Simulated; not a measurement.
# AlN: a line through a two-coordinate scan, part 2 of 2

Aim: follow the energy of AlN (Fm-3m, No. 225; 4 atoms in the cell) along one coordinate, amplitude of mode 12 (699 cm⁻¹), with the other held at amplitude of mode 10 (548 cm⁻¹) = −0.038 Å.

DFT PBE, scalar-relativistic, plane waves, PAW. The steps go on from the part before.

## 5. The run at (−0.038 Å, −0.031 Å)

The input, input.yaml:

```yaml
crystal:
  lattice:
    - [0.0, -2.0353166207, -2.0353166207]
    - [0.0, 2.0353166207, -2.0353166207]
    - [4.0706332413, 0.0, 0.0]
  atoms:
    - { symbol: Al, position: [0.5017581551, 0.4982418449, 1.38551e-05] }
    - { symbol: Al, position: [-0.0017581551, 0.0017581551, 0.4999861449] }
    - { symbol: "N", position: [0.5093351569, 0.4906648431, 0.4924336097] }
    - { symbol: "N", position: [-0.0093351569, 1.0093351569, 0.0075663903] }
basis:
  ecutwfc: 520.0
kpoints:
  mp_grid: { grid: [8, 8, 6] }
hamiltonian:
  xc: pbe
  pseudopotentials: { kind: paw }
scf:
  occupations: { method: gaussian, width: 0.05 }
output:
  forces: true
  stress: true
  eigenvalues: true
```

On the command line:

```sh
dft run input.yaml --threads 1 --pin off --max-ram 2048MiB --backend cpu --events-out ev --progress --plain --runs-dir out
```

The program printed (excerpt; [...] marks lines left out):

```text
Warning: RAYON_NUM_THREADS=1 ignored (pool sized by the plan → 1); use --threads N
[...]
Pseudopotentials: kind: paw
Pseudopotential: Al, paw, valence charge 3, recommended cutoff 420 eV (normal), Al.paw
Pseudopotential: N, paw, valence charge 5, recommended cutoff 420 eV (normal), N.paw
Functional definition: PBE
[...]
Crystal: 4 atoms, lattice volume = 33.725 Å³
Basis set: ecut = 520 eV, 919 PW (Γ), exchange–correlation on 48×48×64 points (8 copies of the dense FFT grid, shifted against one another)
Bands: 12, of which v1, the nominal top of the filled ones, is band 8 counted from 1 (7 counted from 0)
Symmetry: 4 space group operations
Space group: C2/m (ITA 12), of the structure as read, at distance tolerance 3.2e-5 Å
k-points: 114 of 384
[...]
SCF iter   1: F=—  HF=-1847.793714 eV  |F-HF|=—  |Δ(HF+E_count)|=         —  Δρ=1.62e-3  dr2=2.10e-4  ethr=1.77e-3  ⟨swp⟩=5.9  Hψ=8964  notcnv=0
[...]
SCF iter   6: F=-1847.794009 eV  HF=-1847.794009 eV  |F-HF|=7.94e-11  |Δ(HF+E_count)|=   8.26e-9  Δρ=1.92e-6  dr2=5.69e-10  ethr=5.76e-11  ⟨swp⟩=2.0  Hψ=5281  notcnv=0
[...]
SCF converged after 6 iterations
Free energy (F): -1847.794009 eV
[...]
E sigma→0 (E₀):  -1847.794009 eV
Fermi energy:    13.156473 eV
[...]
--- Forces (eV/Å), atoms counted from 1 ---
  atom   1  Al    -0.00505346     0.21787724     0.00000000
  atom   2  Al     0.00505346    -0.21787724     0.00000000
  atom   3  N      0.77647070     0.59329122     0.00000000
  atom   4  N     -0.77647070    -0.59329122     0.00000000
[...]
--- Stress (GPa, compression-positive) ---
        0.594623       0.205793       0.000000
        0.205792       1.203481       0.000000
        0.000000       0.000000       0.005609
  P = ⅓ Tr σ = 0.6012 GPa (6.012 kbar)
--- Band table (eV; the first three rows and the last of 114) ---
  k-point 0: bands = ["-6.4181", "-2.2878", "3.7041", "8.1921", "8.2042", "10.9062", "10.9267", "10.9582", "15.4159", "16.2876", "16.2965", "22.8513"]
[...]
```

Wall time 6.2 s (1 thread of Arm Neoverse N1, shared host); peak memory 0.32 GiB.

That is 48 meV from the zero.

## 6. The run at (−0.038 Å, −0.015 Å)

The input, input.yaml:

```yaml
crystal:
  lattice:
    - [0.0, -2.0353166207, -2.0353166207]
    - [0.0, 2.0353166207, -2.0353166207]
    - [4.0706332413, 0.0, 0.0]
  atoms:
    - { symbol: Al, position: [0.5017581551, 0.4982418449, 6.9276e-06] }
    - { symbol: Al, position: [-0.0017581551, 0.0017581551, 0.4999930724] }
    - { symbol: "N", position: [0.5093351569, 0.4906648431, 0.4962168048] }
    - { symbol: "N", position: [-0.0093351569, 1.0093351569, 0.0037831952] }
basis:
  ecutwfc: 520.0
kpoints:
  mp_grid: { grid: [8, 8, 6] }
hamiltonian:
  xc: pbe
  pseudopotentials: { kind: paw }
scf:
  occupations: { method: gaussian, width: 0.05 }
output:
  forces: true
  stress: true
  eigenvalues: true
```

On the command line:

```sh
dft run input.yaml --threads 1 --pin off --max-ram 2048MiB --backend cpu --events-out ev --progress --plain --runs-dir out
```

The program printed (excerpt; [...] marks lines left out):

```text
Warning: RAYON_NUM_THREADS=1 ignored (pool sized by the plan → 1); use --threads N
[...]
Pseudopotentials: kind: paw
Pseudopotential: Al, paw, valence charge 3, recommended cutoff 420 eV (normal), Al.paw
Pseudopotential: N, paw, valence charge 5, recommended cutoff 420 eV (normal), N.paw
Functional definition: PBE
[...]
Crystal: 4 atoms, lattice volume = 33.725 Å³
Basis set: ecut = 520 eV, 919 PW (Γ), exchange–correlation on 48×48×64 points (8 copies of the dense FFT grid, shifted against one another)
Bands: 12, of which v1, the nominal top of the filled ones, is band 8 counted from 1 (7 counted from 0)
Symmetry: 4 space group operations
Space group: C2/m (ITA 12), of the structure as read, at distance tolerance 3.2e-5 Å
k-points: 114 of 384
[...]
SCF iter   1: F=—  HF=-1847.811630 eV  |F-HF|=—  |Δ(HF+E_count)|=         —  Δρ=1.61e-3  dr2=1.90e-4  ethr=1.77e-3  ⟨swp⟩=5.9  Hψ=8966  notcnv=0
[...]
SCF iter   6: F=-1847.811930 eV  HF=-1847.811930 eV  |F-HF|=4.15e-10  |Δ(HF+E_count)|=   4.65e-9  Δρ=1.50e-6  dr2=7.00e-10  ethr=3.43e-11  ⟨swp⟩=2.3  Hψ=4835  notcnv=0
[...]
SCF converged after 6 iterations
Free energy (F): -1847.811930 eV
[...]
E sigma→0 (E₀):  -1847.811930 eV
Fermi energy:    13.155163 eV
[...]
--- Forces (eV/Å), atoms counted from 1 ---
  atom   1  Al    -0.00191361     0.21771250     0.00000000
  atom   2  Al     0.00191361    -0.21771250     0.00000000
  atom   3  N      0.38761102     0.59314933     0.00000000
  atom   4  N     -0.38761102    -0.59314933     0.00000000
[...]
--- Stress (GPa, compression-positive) ---
        0.260291       0.103158       0.000000
        0.103157       1.112103       0.000000
        0.000000       0.000000      -0.086541
  P = ⅓ Tr σ = 0.4286 GPa (4.286 kbar)
--- Band table (eV; the first three rows and the last of 114) ---
  k-point 0: bands = ["-6.4160", "-2.2917", "3.7044", "8.1942", "8.2062", "10.9218", "10.9229", "10.9535", "15.3973", "16.2963", "16.3021", "22.8615"]
[...]
```

Wall time 6.1 s (1 thread of Arm Neoverse N1, shared host); peak memory 0.32 GiB.

That is 30 meV from the zero.

## 7. Point (−0.038 Å, 0.000 Å)

The input, input.yaml:

```yaml
crystal:
  lattice:
    - [0.0, -2.0353166207, -2.0353166207]
    - [0.0, 2.0353166207, -2.0353166207]
    - [4.0706332413, 0.0, 0.0]
  atoms:
    - { symbol: Al, position: [0.5017581551, 0.4982418449, 0.0] }
    - { symbol: Al, position: [-0.0017581551, 0.0017581551, 0.5] }
    - { symbol: "N", position: [0.5093351569, 0.4906648431, 0.5] }
    - { symbol: "N", position: [-0.0093351569, 1.0093351569, 0.0] }
basis:
  ecutwfc: 520.0
kpoints:
  mp_grid: { grid: [8, 8, 6] }
hamiltonian:
  xc: pbe
  pseudopotentials: { kind: paw }
scf:
  occupations: { method: gaussian, width: 0.05 }
output:
  forces: true
  stress: true
  eigenvalues: true
```

On the command line:

```sh
dft run input.yaml --threads 1 --pin off --max-ram 2048MiB --backend cpu --events-out ev --progress --plain --runs-dir out
```

The program printed (excerpt; [...] marks lines left out):

```text
Warning: RAYON_NUM_THREADS=1 ignored (pool sized by the plan → 1); use --threads N
[...]
Pseudopotentials: kind: paw
Pseudopotential: Al, paw, valence charge 3, recommended cutoff 420 eV (normal), Al.paw
Pseudopotential: N, paw, valence charge 5, recommended cutoff 420 eV (normal), N.paw
Functional definition: PBE
[...]
Crystal: 4 atoms, lattice volume = 33.725 Å³
Basis set: ecut = 520 eV, 919 PW (Γ), exchange–correlation on 48×48×64 points (8 copies of the dense FFT grid, shifted against one another)
Bands: 12, of which v1, the nominal top of the filled ones, is band 8 counted from 1 (7 counted from 0)
Symmetry: 8 space group operations
Space group: Cmcm (ITA 63), of the structure as read, at distance tolerance 3.2e-5 Å
k-points: 84 of 384
[...]
SCF iter   1: F=—  HF=-1847.817629 eV  |F-HF|=—  |Δ(HF+E_count)|=         —  Δρ=1.60e-3  dr2=1.83e-4  ethr=1.77e-3  ⟨swp⟩=5.9  Hψ=6556  notcnv=0
[...]
SCF iter   6: F=-1847.817897 eV  HF=-1847.817897 eV  |F-HF|=9.85e-11  |Δ(HF+E_count)|=   2.78e-9  Δρ=9.20e-7  dr2=1.28e-10  ethr=1.75e-11  ⟨swp⟩=1.4  Hψ=3582  notcnv=0
[...]
SCF converged after 6 iterations
Free energy (F): -1847.817897 eV
[...]
E sigma→0 (E₀):  -1847.817897 eV
Fermi energy:    13.154807 eV
[...]
--- Forces (eV/Å), atoms counted from 1 ---
  atom   1  Al     0.00000000     0.21766173     0.00000000
  atom   2  Al     0.00000000    -0.21766173     0.00000000
  atom   3  N      0.00000000     0.59310685     0.00000000
  atom   4  N      0.00000000    -0.59310685     0.00000000
[...]
--- Stress (GPa, compression-positive) ---
        0.148995       0.000000       0.000000
        0.000000       1.081671       0.000000
        0.000000       0.000000      -0.117234
  P = ⅓ Tr σ = 0.3711 GPa (3.711 kbar)
--- Band table (eV; the first three rows and the last of 84) ---
  k-point 0: bands = ["-6.4153", "-2.2930", "3.7045", "8.1949", "8.2069", "10.9202", "10.9283", "10.9522", "15.3911", "16.2963", "16.3070", "22.8649"]
[...]
```

Wall time 4.6 s (1 thread of Arm Neoverse N1, shared host); peak memory 0.31 GiB.

That is 24 meV from the zero.

## 8. The line in numbers

The summary covers parts 1 to 2.

```
amplitude of mode 12 (699 cm⁻¹), largest displacement (Å)  step  energy (meV)  slope (meV per Å)  pressure (GPa)  band gap on the k-mesh (eV)  largest force on an atom (eV/Å)
                                                   −0.077     –           174              −3927            1.81                        4.348                             2.05
                                                   −0.062     3           120              −3126            1.29                        4.369                             1.67
                                                   −0.046     4            78              −2336            0.89                        4.385                             1.31
                                                   −0.031     5            48              −1553            0.60                        4.397                             0.98
                                                   −0.015     6            30               −775            0.43                        4.403                             0.71
                                                    0.000     7            24                  0            0.37                        4.405                             0.59
                                                    0.015     –            30                775            0.43                        4.403                             0.71
                                                    0.031     –            48               1553            0.60                        4.397                             0.98
                                                    0.046     –            78               2336            0.89                        4.385                             1.31
                                                    0.062     –           120               3126            1.29                        4.369                             1.67
                                                    0.077     –           174               3927            1.81                        4.348                             2.05
```

Energies count from the relaxed high-symmetry cell. Rows without a step come from runs not printed here or follow by symmetry. Slopes come from the forces (and the stress, where the cell changes), not from differences of energies.

The lowest point of the line is at 0.000 Å, 24 meV from the zero. Energies and slopes round the minimum, fitted together, put the minimum at 0.0000 Å, with a curvature of about 50000 meV per Å². The highest point computed, at −0.077 Å, lies 150 meV above the lowest. This is one cut through a surface in two coordinates; the map's lowest point lies off it. With the other coordinates free, the energies away from the reference would be the same or lower.

The gaps are Kohn-Sham values of a semilocal functional, not quasiparticle or optical gaps. Such gaps usually fall short of the measured ones.
